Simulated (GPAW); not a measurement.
HfB:

```
Hf B
1.0
     3.13055    0.00000    0.00000
     1.56528    2.71114    0.00000
     1.56528    0.90371    2.55609
Hf B
1 1
Direct
  0.50000 0.50000 0.50000
  0.00000 0.00000 0.00000
```

The cell isn't the ideal one: volume scaled by 0.88.

```yaml
Program: GPAW 26.7.0
Task: relaxation of cell and atoms
Functional: revTPSS
Dispersion: D3
Potentials_or_basis: GPAW PAW data sets (gpaw-data 1.2.1)
Cutoff: 800 eV
Basis: pw
k_mesh: 7 × 7 × 7
Occupations: fermi-dirac, width 0.05 eV
Spin: no spin polarisation
```

At the start: pressure 62.3 GPa; volume 10.85 Å³/atom.

Problem. How do energy, volume and symmetry change on relaxing?

Solution. Over 4 steps the energy falls by 433.6 meV/atom and the volume is 13.46 Å³/atom (+24.1 %); space group Fm-3m (No. 225, to 0.05 Å).

The path:
```
step  energy change (eV)  largest force (eV/Å)  pressure (GPa)  volume (Å³)
   1              0.0000                0.0000           62.32        21.69
   2             -0.5857                0.0000           30.84        23.75
   3             -0.8601                0.0000            4.13        26.43
   4             -0.8672                0.0000            0.45        26.92
```

Final structure:
```xyz
2
Lattice="3.3643 0.0000 0.0000 1.6821 2.9135 0.0000 1.6821 0.9712 2.7469" Properties=species:S:1:pos:R:3 pbc="T T T"
Hf    3.3643    1.9424    1.3735
B     0.0000    0.0000    0.0000
```

Caveat: the real-space grid changes only in steps as the cell moves; the PAW data sets were made with another functional, which shifts forces and pressure a little; pairwise dispersion overbinds metals, which lowers pressure and volume.

Timing: the revTPSS+D3 cell relaxation behind this (2 atoms in its input) took 4.1 min of wall time on one thread of Arm Neoverse V1. The host was shared with other jobs, which can slow a run.
